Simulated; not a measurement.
# Hf2Ru: what a guessed cell relaxes into, part 2 of 2

Where does this trial cell of Hf2Ru go when cell and atoms are let free?

DFT PBE, scalar-relativistic, plane waves, PAW. Earlier steps stand in the parts before.

**5. Relaxation on the finer mesh**

The end of the coarse run is made exact in the group found at a tolerance of 0.06 Å and reduced to its primitive cell.

input.yaml

```yaml
crystal:
  lattice:
    - [0.0, 3.1888259046, 3.1888259046]
    - [3.1888259046, 0.0, 3.1888259046]
    - [3.1888259046, 3.1888259046, 0.0]
  atoms:
    - { symbol: Hf, position: [0.25, 0.25, 0.25] }
    - { symbol: Hf, position: [0.75, 0.75, 0.75] }
    - { symbol: Ru, position: [0.0, 0.0, 0.0] }
basis:
  ecutwfc: 420
kpoints:
  mp_grid: { grid: [12, 12, 12] }
hamiltonian:
  xc: pbe
scf:
  occupations: { method: gaussian, width: 0.1 }
output:
  forces: true
  stress: true
  eigenvalues: true
relax:
  adjacent_minimum: "off"
  f_tol: 0.01
  max_steps: 80
  cell: { stress_tol: 0.05 }
```

Run with:

```
$ dft run input.yaml --threads 1 --pin off --max-ram 2048MiB --backend cpu --events-out ev --progress --plain --runs-dir out
```

The program printed:

```text
Warning: RAYON_NUM_THREADS=1 ignored (pool sized by the plan → 1); use --threads N
Engine: dft, aarch64-unknown-linux-gnu
Pseudopotentials: kind: paw
Pseudopotential: Hf, paw, valence charge 26, recommended cutoff 420 eV (normal), Hf.paw
Pseudopotential: Ru, paw, valence charge 16, recommended cutoff 420 eV (normal), Ru.paw
Functional definition: PBE
  parameter kappa = 0.804
  parameter beta = 0.06672455060314922
  exchange = pbe_x(kappa = kappa, mu = beta*pi^2/3)
  correlation = pbe_c(beta = beta)
Crystal: 3 atoms, lattice volume = 64.852 Å³
Basis set: ecut = 420 eV, 1243 PW (Γ), exchange–correlation on 64×64×64 points (8 copies of the dense FFT grid, shifted against one another)
Bands: 41, of which v1, the nominal top of the filled ones, is band 34 counted from 1 (33 counted from 0)
Symmetry: 48 space group operations
Space group: Fm-3m (ITA 225), of the structure as read, at distance tolerance 4.0e-5 Å
k-points: 72 of 1728
Non-local potential: Hf, projectors of the file, l = 0: 3, l = 1: 2, l = 2: 2, l = 3: 3
Non-local potential: Ru, projectors of the file, l = 0: 3, l = 1: 2, l = 2: 2, l = 3: 1
PAW form: soft (Blöchl's): semilocal exchange-correlation on the pseudo side does not see the compensation charge
PAW one-centre angular grid: Hf, 590 points (default); XC on 64 Gauss nodes
PAW one-centre angular grid: Ru, 590 points (default); XC on 64 Gauss nodes
Initial density: superposition of atomic densities (neutral atoms: chi_scale 0, normalization atom), corrected by the library's trained network
Initial wavefunctions: pseudopotential atomic-orbital guess
Functional: x = pbe(κ = 0.804, μ = 0.2195149727645171), c = pbe(β = 0.06672455060314922)
SCF iter   1: F=—  HF=-37322.137354 eV  |F-HF|=—  |Δ(HF+E_count)|=         —  Δρ=5.44e-3  dr2=2.96e-2  ethr=1.77e-3  ⟨swp⟩=4.7  Hψ=8955  notcnv=0
preconditioner: auto → LDOS  [metal: Δε(μ)=0.015 eV  Ē_g=15.607 eV  σ=0.100 eV  W_gap=0.08  n_scr=14 (ndim 8)  ℏωp=34.5 eV  f_vac=0.023  D(μ)=2.93/eV (n_scr^D=26)  β→1.0]
SCF iter   2: F=—  HF=-37322.141289 eV  |F-HF|=—  |Δ(HF+E_count)|=   3.94e-3  Δρ=7.26e-3  dr2=5.38e-2  ethr=4.35e-5  ⟨swp⟩=2.0  Hψ=6214  notcnv=0  defer=38
SCF iter   3: F=—  HF=-37322.135220 eV  |F-HF|=—  |Δ(HF+E_count)|=   6.07e-3  Δρ=1.39e-3  dr2=1.74e-3  ethr=4.35e-5  ⟨swp⟩=2.0  Hψ=5245  notcnv=0  defer=38
SCF iter   4: F=—  HF=-37322.135048 eV  |F-HF|=—  |Δ(HF+E_count)|=   1.72e-4  Δρ=1.50e-4  dr2=1.49e-5  ethr=2.56e-6  ⟨swp⟩=2.0  Hψ=5165  notcnv=0  defer=38
SCF iter   5: F=—  HF=-37322.135057 eV  |F-HF|=—  |Δ(HF+E_count)|=   9.15e-6  Δρ=8.89e-5  dr2=2.96e-6  ethr=2.19e-8  ⟨swp⟩=2.3  Hψ=5330  notcnv=0  defer=38
SCF iter   6: F=—  HF=-37322.135050 eV  |F-HF|=—  |Δ(HF+E_count)|=   6.49e-6  Δρ=2.07e-5  dr2=2.45e-7  ethr=4.36e-9  ⟨swp⟩=2.5  Hψ=5348  notcnv=0  defer=38
SCF iter   7: F=-37322.135051 eV  HF=-37322.135051 eV  |F-HF|=1.32e-9  |Δ(HF+E_count)|=   8.24e-8  Δρ=3.11e-6  dr2=6.29e-9  ethr=1.47e-10  ⟨swp⟩=8.7  Hψ=12528  notcnv=0
SCF 1 converged in 7 iterations: F = -37322.135051 eV  dr2 = 6.29e-9
relax step   1: F+E_penalty+E_count = -37322.13505057 eV  Δ(F+E_penalty+E_count) = +0.000e0 eV  max|allowed force component| = 6.939e-18 eV/Å  Δτ_max = 0.0000 Å  P = +0.086 GPa  Ω = 64.852 Å³  (7 SCF iters, dr2 threshold 1.00e-7 eV, accepted)
Crystal: 3 atoms, lattice volume = 64.982 Å³
Initial density: handed on by an earlier stage of this run
Initial wavefunctions: those handed on with the density
iter 1 solved again at ethr=3.31e-7 eV; its pass at ethr=3.10e-3 eV (dr2=2.25e-4 eV) is discarded
SCF iter   1: F=—  HF=-37322.134993 eV  |F-HF|=—  |Δ(HF+E_count)|=         —  Δρ=4.21e-4  dr2=2.30e-4  ethr=3.31e-7  ⟨swp⟩=2.8  Hψ=12005  notcnv=0
preconditioner: auto → LDOS  [metal: Δε(μ)=0.018 eV  Ē_g=15.568 eV  σ=0.100 eV  W_gap=0.10  n_scr=14 (ndim 8)  ℏωp=34.5 eV  f_vac=0.029  D(μ)=2.97/eV (n_scr^D=26)  β→1.0]
SCF iter   2: F=—  HF=-37322.135018 eV  |F-HF|=—  |Δ(HF+E_count)|=   2.52e-5  Δρ=6.38e-4  dr2=4.16e-4  ethr=3.31e-7  ⟨swp⟩=2.0  Hψ=5197  notcnv=0
SCF iter   3: F=—  HF=-37322.134971 eV  |F-HF|=—  |Δ(HF+E_count)|=   4.69e-5  Δρ=2.32e-4  dr2=5.22e-5  ethr=3.31e-7  ⟨swp⟩=2.0  Hψ=3248  notcnv=0
SCF iter   4: F=—  HF=-37322.134968 eV  |F-HF|=—  |Δ(HF+E_count)|=   3.05e-6  Δρ=9.89e-6  dr2=7.22e-8  ethr=7.68e-8  ⟨swp⟩=2.0  Hψ=3358  notcnv=0
SCF iter   5: F=—  HF=-37322.134967 eV  |F-HF|=—  |Δ(HF+E_count)|=   8.66e-7  Δρ=6.12e-6  dr2=1.43e-8  ethr=2.73e-11  ⟨swp⟩=5.1  Hψ=12180  notcnv=0
SCF iter   6: F=-37322.134967 eV  HF=-37322.134967 eV  |F-HF|=8.95e-10  |Δ(HF+E_count)|=   2.51e-8  Δρ=2.05e-6  dr2=2.58e-9  ethr=2.10e-11  ⟨swp⟩=4.8  Hψ=11058  notcnv=0
SCF 2 converged in 6 iterations: F = -37322.134967 eV  dr2 = 2.58e-9
relax step   2: F+E_penalty+E_count = -37322.13496747 eV  Δ(F+E_penalty+E_count) = +8.310e-5 eV  max|allowed force component| = 4.086e-17 eV/Å  Δτ_max = 0.0000 Å  P = -0.180 GPa  Ω = 64.982 Å³  energy of the carried Pulay correction = -4.468e-5 eV  (6 SCF iters, dr2 threshold 1.86e-8 eV, rejected (line search))
Crystal: 3 atoms, lattice volume = 64.894 Å³
iter 1 solved again at ethr=1.53e-7 eV; its pass at ethr=3.10e-3 eV (dr2=1.04e-4 eV) is discarded
SCF iter   1: F=—  HF=-37322.135057 eV  |F-HF|=—  |Δ(HF+E_count)|=         —  Δρ=2.84e-4  dr2=1.05e-4  ethr=1.53e-7  ⟨swp⟩=2.8  Hψ=11968  notcnv=0
preconditioner: auto → LDOS  [metal: Δε(μ)=0.015 eV  Ē_g=15.571 eV  σ=0.100 eV  W_gap=0.09  n_scr=14 (ndim 8)  ℏωp=34.5 eV  f_vac=0.029  D(μ)=2.96/eV (n_scr^D=26)  β→1.0]
SCF iter   2: F=—  HF=-37322.135069 eV  |F-HF|=—  |Δ(HF+E_count)|=   1.20e-5  Δρ=4.32e-4  dr2=1.91e-4  ethr=1.53e-7  ⟨swp⟩=2.0  Hψ=5197  notcnv=0
SCF iter   3: F=—  HF=-37322.135047 eV  |F-HF|=—  |Δ(HF+E_count)|=   2.26e-5  Δρ=7.86e-5  dr2=5.49e-6  ethr=1.53e-7  ⟨swp⟩=2.0  Hψ=3379  notcnv=0
SCF iter   4: F=—  HF=-37322.135047 eV  |F-HF|=—  |Δ(HF+E_count)|=   7.69e-7  Δρ=6.86e-6  dr2=3.62e-8  ethr=8.08e-9  ⟨swp⟩=2.0  Hψ=3395  notcnv=0
SCF iter   5: F=—  HF=-37322.135047 eV  |F-HF|=—  |Δ(HF+E_count)|=   1.66e-9  Δρ=4.22e-6  dr2=6.81e-9  ethr=5.33e-11  ⟨swp⟩=2.0  Hψ=5416  notcnv=0
SCF iter   6: F=—  HF=-37322.135047 eV  |F-HF|=—  |Δ(HF+E_count)|=   1.20e-8  Δρ=1.32e-6  dr2=1.10e-9  ethr=1.00e-11  ⟨swp⟩=2.5  Hψ=5412  notcnv=0
SCF iter   7: F=—  HF=-37322.135047 eV  |F-HF|=—  |Δ(HF+E_count)|=  2.91e-10  Δρ=2.48e-7  dr2=4.05e-11  ethr=1.62e-12  ⟨swp⟩=2.0  Hψ=3537  notcnv=0
SCF iter   8: F=-37322.135047 eV  HF=-37322.135047 eV  |F-HF|=0.00e0  |Δ(HF+E_count)|=    0.00e0  Δρ=3.77e-8  dr2=3.98e-13  ethr=1.00e-12  ⟨swp⟩=5.7  Hψ=13621  notcnv=0
SCF 3 converged in 8 iterations: F = -37322.135047 eV  dr2 = 3.98e-13
relax step   3: F+E_penalty+E_count = -37322.13504743 eV  Δ(F+E_penalty+E_count) = +3.137e-6 eV  max|allowed force component| = 1.388e-17 eV/Å  Δτ_max = 0.0000 Å  P = -0.000 GPa  Ω = 64.894 Å³  energy of the carried Pulay correction = -1.443e-5 eV  (8 SCF iters, accepted)
Initial wavefunctions: pseudopotential atomic-orbital guess (no wavefunctions were taken with the density)
iter 1 solved again at ethr=3.83e-8 eV; its pass at ethr=3.10e-3 eV (dr2=2.60e-5 eV) is discarded
SCF iter   1: F=—  HF=-37322.135050 eV  |F-HF|=—  |Δ(HF+E_count)|=         —  Δρ=7.40e-7  dr2=8.87e-11  ethr=3.83e-8  ⟨swp⟩=3.2  Hψ=17602  notcnv=0
eigensolver tolerance schedule: the retry pair's looser diagonalisation over-reported the residual by 293285.00 of it (diagonalisation noise at an unbounded share of the residual, at the tolerance the schedule requests for it); recorded, not acted on — ethr = c·dr2/N_el stays at c = 1.0e-1
preconditioner: auto → LDOS  [metal: Δε(μ)=0.016 eV  Ē_g=15.570 eV  σ=0.100 eV  W_gap=0.09  n_scr=14 (ndim 8)  ℏωp=34.5 eV  f_vac=0.029  D(μ)=2.96/eV (n_scr^D=26)  β→1.0]
SCF iter   2: F=—  HF=-37322.135055 eV  |F-HF|=—  |Δ(HF+E_count)|=   5.15e-6  Δρ=3.99e-7  dr2=1.32e-10  ethr=1.00e-12  ⟨swp⟩=4.0  Hψ=9031  notcnv=0
SCF iter   3: F=-37322.135055 eV  HF=-37322.135055 eV  |F-HF|=4.37e-11  |Δ(HF+E_count)|=  5.82e-11  Δρ=2.36e-7  dr2=2.36e-11  ethr=1.00e-12  ⟨swp⟩=7.1  Hψ=18367  notcnv=0
SCF 4 converged in 3 iterations: F = -37322.135055 eV  dr2 = 2.36e-11
relax step   4: F+E_penalty+E_count = -37322.13505487 eV  Δ(F+E_penalty+E_count) = -7.435e-6 eV  max|allowed force component| = 1.234e-17 eV/Å  Δτ_max = 0.0000 Å  P = -0.000 GPa  Ω = 64.894 Å³  stress off target by 8.06e-5 GPa  SCF on the basis re-selected at this cell (its energy is not comparable with the rows above)  (3 SCF iters)
basis re-selected at this cell: Δ(F+E_penalty+E_count) = -7.435e-6 eV, ΔP = +0.000 GPa vs the last step (what re-selecting the basis moved, of the pressure what is left beyond the Pulay correction that the steps carried, after the strain that the cell walked since its last selection, with what the two solves' SCF thresholds leave and, on support functions, any second-order correction that the steps lacked; it is no measure of the basis error at this ecutwfc). This SCF's stress stands 8.06e-5 GPa from its target on what of the cell is left free (relax.cell.stress_tol is 5.00e-2 GPa) and its largest allowed force component is 1.23e-17 eV/Å (relax.f_tol is 1.00e-2 eV/Å): within both
SCF converged after 3 iterations
Free energy (F): -37322.135055 eV
Harris-Foulkes:  -37322.135055 eV  (|F-HF|=4.37e-11)
Internal energy: -37322.120256 eV  (E = F + TS)
E sigma→0 (E₀):  -37322.127656 eV
Entropy (-TS):   -0.014798 eV (-4.933 meV/atom)
Fermi energy:    18.195037 eV
--- Per-component energies (eV) ---
  E_band       = -153.083278
  E_kinetic    = 1363.168784
  E_local      = -12664.650868  (includes V_loc(G=0)·N_el)
  E_nonlocal   = -2144.773499
  E_hartree    = 5722.254272
  E_xc         = -790.857637
  E_vxc        = -771.574057  (∫ρ·V_xc dr)
  E_paw        = -17317.170631  (= ΣΔE_a)
  E_vpaw       = 2620.237836  (= ΣTr[D̂ρ^β])
  E_aug_tail   = -0.000173  (compensation charges beyond the density's cutoff)
  E_ewald      = -11490.090505
  E_smearing   = -0.014798  (= −TS)
  E_closure    = 0.000000  (closes the sum)
  Σ components = -37322.135055   (vs F -37322.135055, Δ=0.00e0)
--- Forces (eV/Å), atoms counted from 1 ---
  atom   1  Hf    -0.00000000     0.00000000    -0.00000000
  atom   2  Hf     0.00000000    -0.00000000     0.00000000
  atom   3  Ru     0.00000000    -0.00000000     0.00000000
  max |Σ_I F_I| component: 9.25e-18 eV/Å
--- Stress (GPa, compression-positive) ---
       -0.000081       0.000000       0.000000
        0.000000      -0.000081      -0.000000
        0.000000      -0.000000      -0.000081
  P = ⅓ Tr σ = -0.0001 GPa (-0.001 kbar)
--- Band table (eV; the first three rows and the last of 72) ---
  k-point 0: bands = ["-54.0843", "-43.8485", "-43.7941", "-24.1237", "-24.1237", "-24.1237", "-12.6545", "-12.6545", "-12.6545", "-12.3235", "-12.3235", "-12.3235", "6.2009", "6.2009", "6.2009", "6.2055", "6.2055", "6.2055", "6.2055", "6.2208", "6.2208", "6.2208", "6.2315", "6.2333", "6.2333", "6.2333", "11.3575", "14.7855", "14.7855", "16.0937", "16.0937", "16.0937", "16.9561", "16.9561", "16.9561", "20.1144", "20.1144", "23.1970", "23.1970", "23.1970", "24.7329"]
  k-point 1: bands = ["-54.0843", "-43.8476", "-43.7951", "-24.1238", "-24.1238", "-24.1236", "-12.6489", "-12.6489", "-12.6480", "-12.3320", "-12.3293", "-12.3293", "6.2011", "6.2012", "6.2012", "6.2056", "6.2056", "6.2060", "6.2062", "6.2200", "6.2204", "6.2204", "6.2309", "6.2326", "6.2326", "6.2329", "11.4681", "14.8283", "14.8283", "15.9870", "16.0592", "16.0592", "16.9910", "17.0437", "17.0437", "20.1053", "20.1053", "22.8746", "23.0159", "23.0159", "24.4836"]
  k-point 2: bands = ["-54.0843", "-43.8451", "-43.7978", "-24.1242", "-24.1242", "-24.1233", "-12.6326", "-12.6326", "-12.6298", "-12.3555", "-12.3461", "-12.3461", "6.2017", "6.2019", "6.2019", "6.2059", "6.2059", "6.2074", "6.2082", "6.2179", "6.2191", "6.2191", "6.2293", "6.2304", "6.2304", "6.2315", "11.7914", "14.9518", "14.9518", "15.7876", "15.9798", "15.9798", "16.9642", "17.2763", "17.2763", "20.0837", "20.0837", "22.1622", "22.5427", "22.5427", "23.9246"]
  k-point 71: bands = ["-54.0839", "-43.8220", "-43.8220", "-24.1278", "-24.1228", "-24.1228", "-12.7196", "-12.6945", "-12.4893", "-12.4893", "-12.2867", "-12.2805", "6.1820", "6.1829", "6.1975", "6.1975", "6.1995", "6.2046", "6.2202", "6.2202", "6.2216", "6.2268", "6.2270", "6.2270", "6.2400", "6.2408", "14.4933", "14.4933", "14.9222", "15.5996", "15.8773", "16.4211", "17.3298", "17.3298", "18.9296", "18.9296", "19.3957", "20.0794", "21.5649", "21.7345", "21.7367"]
--- Relaxed structure (3 steps of the walk, 2 accepted, 1 SCFs on fresh bases) ---
  F+E_penalty+E_count = -37322.13505487 eV   max|allowed force component| = 1.234e-17 eV/Å   (the final SCF, on the basis selected at the relaxed cell)
  cell:  # Å, volume = 64.8939 Å³
    - [-2.8024546180925743e-34, 3.1895146878701994, 3.1895146878701994]
    - [3.1895146878701994, 1.528611609868677e-34, 3.1895146878701994]
    - [3.1895146878701994, 3.1895146878701994, -1.2738430082238973e-34]
  atoms:
    - { symbol: Hf, position: [0.25000000000000006, 0.25000000000000006, 0.25000000000000006] }
    - { symbol: Hf, position: [0.7500000000000001, 0.7500000000000001, 0.7500000000000001] }
    - { symbol: Ru, position: [3.014567702235109e-37, -3.080101782718482e-36, 9.659723463249027e-36] }
```

Run time: 42 s. Hardware: 1 thread of Arm Neoverse V2, shared host; peak memory 0.45 GiB.

Relaxation path:

| step | E - E(step 1) (eV/cell) | largest force component (eV/Å) | pressure (GPa) | volume (Å³) |
| --- | --- | --- | --- | --- |
| 1 | 0.0000 | 0.0000 | 0.09 | 64.85 |
| 2 | 0.0001 | 0.0000 | -0.18 | 64.98 |
| 3 | 0.0000 | 0.0000 | 0.00 | 64.89 |
| 4 | 0.0000 | 0.0000 | 0.00 | 64.89 |

Step 1 is the start. Step 4 repeats the geometry before it on a plane-wave basis chosen anew for that cell, so its energy need not be comparable with the rows above. Step 2 was tried and not accepted.

Lengths and angles in the start's conventional setting:

|  | before | after | change |
| --- | --- | --- | --- |
| a (Å) | 6.378 | 6.379 | 0.0 % |
| b (Å) | 6.378 | 6.379 | 0.0 % |
| c (Å) | 6.378 | 6.379 | 0.0 % |
| volume (Å³/atom) | 21.62 | 21.63 | +0.1 % |
| shortest distance (Å) | 2.762 | 2.762 | 0.0 % |
| space group (0.01 Å) | Fm-3m | Fm-3m | same |

Forces and stress were held to the start's 48 operations: a distortion of lower symmetry was not tested.

**6. Changing settings: occupations.method tetrahedron, width left out**

input.yaml, as its differences from that of step 5:

```diff
@@ -16,7 +16,7 @@
 scf:
-  occupations: { method: gaussian, width: 0.1 }
+  occupations: { method: tetrahedron }
 output:
   forces: true
+  eigenvalues: true
   stress: true
-  eigenvalues: true
 relax:
```

Run with:

```
$ dft run input.yaml --threads 1 --pin off --max-ram 2048MiB --backend cpu --events-out ev --progress --plain --runs-dir out
```

The program printed, shortened:

```text
Warning: relax: with tetrahedron occupations the Hellmann–Feynman forces and the energy need not agree along the walk (scf.occupations.method in the input reference, under Limitations); prefer a smearing scheme for the relaxation and re-run the relaxed geometry with tetrahedron [...]
Warning: output.forces, output.stress, relax.cell or npt_langevin: where a Kohn–Sham band that disperses or a degenerate level is filled in part under the method tetrahedron, the forces or the stress that this run publishes need not agree with its energy (scf.occupations.method in the [...]
Warning: RAYON_NUM_THREADS=1 ignored (pool sized by the plan → 1); use --threads N
[...]
[... 4 set-up lines as earlier in the session ...]
[...]
Crystal: 3 atoms, lattice volume = 64.852 Å³
Basis set: ecut = 420 eV, 1243 PW (Γ), exchange–correlation on 64×64×64 points (8 copies of the dense FFT grid, shifted against one another)
[...]
Free energy (F): -37322.128774 eV
[...]
E sigma→0 (E₀):  -37322.128774 eV
Entropy (-TS):   -0.000014 eV (-0.005 meV/atom)
Fermi energy:    18.155797 eV
[...]
--- Forces (eV/Å), atoms counted from 1 ---
  atom   1  Hf    -0.00000000    -0.00000000    -0.00000000
  atom   2  Hf     0.00000000     0.00000000     0.00000000
  atom   3  Ru    -0.00000000    -0.00000000    -0.00000000
[...]
--- Stress (GPa, compression-positive) ---
       -0.001199      -0.000000      -0.000000
       -0.000000      -0.001199      -0.000000
       -0.000000      -0.000000      -0.001199
  P = ⅓ Tr σ = -0.0012 GPa (-0.012 kbar)
--- Band table (eV; the first three rows and the last of 72) ---
[...]
--- Relaxed structure (3 steps of the walk, 2 accepted, 1 SCFs on fresh bases) ---
  F+E_penalty+E_count = -37322.12877403 eV   max|allowed force component| = 7.016e-17 eV/Å   (the final SCF, on the basis selected at the relaxed cell)
  cell:  # Å, volume = 64.9507 Å³
    - [1.0190744065791179e-34, 3.1904455720770333, 3.1904455720770333]
    - [3.1904455720770333, 6.369215041119487e-35, 3.1904455720770333]
    - [3.1904455720770333, 3.1904455720770333, 1.0190744065791179e-34]
  atoms:
    - { symbol: Hf, position: [0.25, 0.25, 0.25] }
    - { symbol: Hf, position: [0.75, 0.75, 0.75] }
    - { symbol: Ru, position: [-3.858185484517491e-36, 8.671930703903224e-36, -3.7437678515536546e-36] }
```

Wall time 43 s (1 thread of Arm Neoverse V2, shared host); peak memory 0.45 GiB.

```tsv
run	ending	energy change	pressure (GPa)	gap (eV)	force (eV/Å)	cycles	time
step 5	converged	0	0.0	0.00	0.00	-	42 s
variant	converged	-0.4 meV/atom (σ→0)	0.0	0.00	0.00	35	43 s
```

Changing the smearing moves the energy by -0.4 meV/atom (σ→0 values), and the final volume goes from 64.89 to 64.95 Å³.

**7. What came out**

The summary covers parts 1 to 2. Changes of volume or cell count from the first structure of part 1.

```
                              quantity                                                                      value
symmetry at the end (tolerance 0.05 Å)                                                space group Fm-3m (No. 225)
                     conventional cell  a = 6.379 Å, b = 6.379 Å, c = 6.379 Å, α = 90.00°, β = 90.00°, γ = 90.00°
                                volume                                                              21.63 Å³/atom
              energy over the elements                                                              -0.24 eV/atom
                       gap on the mesh                                                               none (metal)
```

What this shows: The space group Fm-3m (No. 225) is kept, and the volume per atom grows by 47.6 % from the first guess. A negative formation energy is needed for stability but isn't enough; other structures and compounds were not set against it here. No finished test with a distortion of lower symmetry is shown, so the end may be a saddle point. Spin-orbit coupling is left out for Hf. Other magnetic orders were not searched.
